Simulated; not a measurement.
# As4S: what a guessed cell relaxes into

The task: take a trial cell of As4S to zero force and stress.

Method: DFT PBE, scalar-relativistic, plane waves, PAW.

**1. The structure to begin with**

It takes space group I-43m (No. 217, cubic). Conventional cell: a = 6.822 Å, b = 6.822 Å, c = 6.822 Å, α = 90.00°, β = 90.00°, γ = 90.00°. Around As (site symmetry 3m) lie 1 S at 1.50 Å. Around S (site symmetry -43m) lie 4 As at 1.50 Å.

As a file:

```
CELL_PARAMETERS angstrom
-3.41125 3.41125 3.41125
3.41125 -3.41125 3.41125
3.41125 3.41125 -3.41125
ATOMIC_POSITIONS crystal
As 0.00000 0.00000 0.74631
As 0.74631 0.00000 0.00000
As 0.00000 0.74631 0.00000
As 0.25369 0.25369 0.25369
S 0.00000 0.00000 0.00000
```

Recipe of the guess: species swapped into a database cell of H4C (I-43m, No. 217), with As on the H sites and S on the C sites. Its size is a rough estimate.

**2. The guess as it stands, on a coarse mesh**

File input.yaml:

```yaml
crystal:
  lattice:
    - [-3.41124633, 3.41124633, 3.41124633]
    - [3.41124633, -3.41124633, 3.41124633]
    - [3.41124633, 3.41124633, -3.41124633]
  atoms:
    - { symbol: As, position: [0.0, 0.0, 0.74631286] }
    - { symbol: As, position: [0.74631286, 0.0, 0.0] }
    - { symbol: As, position: [0.0, 0.74631286, 0.0] }
    - { symbol: As, position: [0.25368714, 0.25368714, 0.25368714] }
    - { symbol: S, position: [0.0, 0.0, 0.0] }
basis:
  ecutwfc: 420
kpoints:
  mp_grid: { grid: [4, 4, 4] }
hamiltonian:
  xc: pbe
scf:
  occupations: { method: gaussian, width: 0.1 }
  lower_state_search: "off"
output:
  forces: true
  stress: true
  eigenvalues: true
```

On the command line:

```
$ dft run input.yaml --threads 1 --pin off --max-ram 2560MiB --backend cpu --events-out ev --progress --plain --runs-dir out
```

The program printed (excerpt; [...] marks lines left out):

```text
Warning: RAYON_NUM_THREADS=1 ignored (pool sized by the plan → 1); use --threads N
[...]
Pseudopotentials: kind: paw
Pseudopotential: As, paw, valence charge 15, recommended cutoff 420 eV (normal), As.paw
Pseudopotential: S, paw, valence charge 6, recommended cutoff 420 eV (normal), S.paw
Functional definition: PBE
[...]
Crystal: 5 atoms, lattice volume = 158.781 Å³
Basis set: ecut = 420 eV, 3055 PW (Γ), exchange–correlation on 80×80×80 points (8 copies of the dense FFT grid, shifted against one another)
Bands: 40, of which v1, the nominal top of the filled ones, is band 33 counted from 1 (32 counted from 0)
Symmetry: 24 space group operations
Space group: I-43m (ITA 217), of the structure as read, at distance tolerance 5.4e-5 Å
[...]
SCF converged after 8 iterations
Free energy (F): -20275.755390 eV
[...]
E sigma→0 (E₀):  -20275.755390 eV
Fermi energy:    4.963952 eV
[...]
--- Forces (eV/Å), atoms counted from 1 ---
  atom   1  As   -32.43104954   -32.43104954    32.43104954
  atom   2  As    32.43104954   -32.43104954   -32.43104954
  atom   3  As   -32.43104954    32.43104954   -32.43104954
  atom   4  As    32.43104954    32.43104954    32.43104954
  atom   5  S     -0.00000000    -0.00000000    -0.00000000
[...]
--- Stress (GPa, compression-positive) ---
      114.865956       0.000000       0.000000
        0.000000     114.865956       0.000000
        0.000000       0.000000     114.865956
  P = ⅓ Tr σ = 114.8660 GPa (1148.660 kbar)
--- Band table (eV; the first three rows and the last of 8) ---
[...]
```

It took 6.1 s on 1 thread of Intel Xeon at 2.70GHz, shared host; peak memory 0.38 GiB.

The probe gives pressure 114.9 GPa, largest force 56.17 eV/Å, gap on this mesh 1.48 eV. A cheap, loose relaxation comes first.

(Continued in part 2 of 3.)
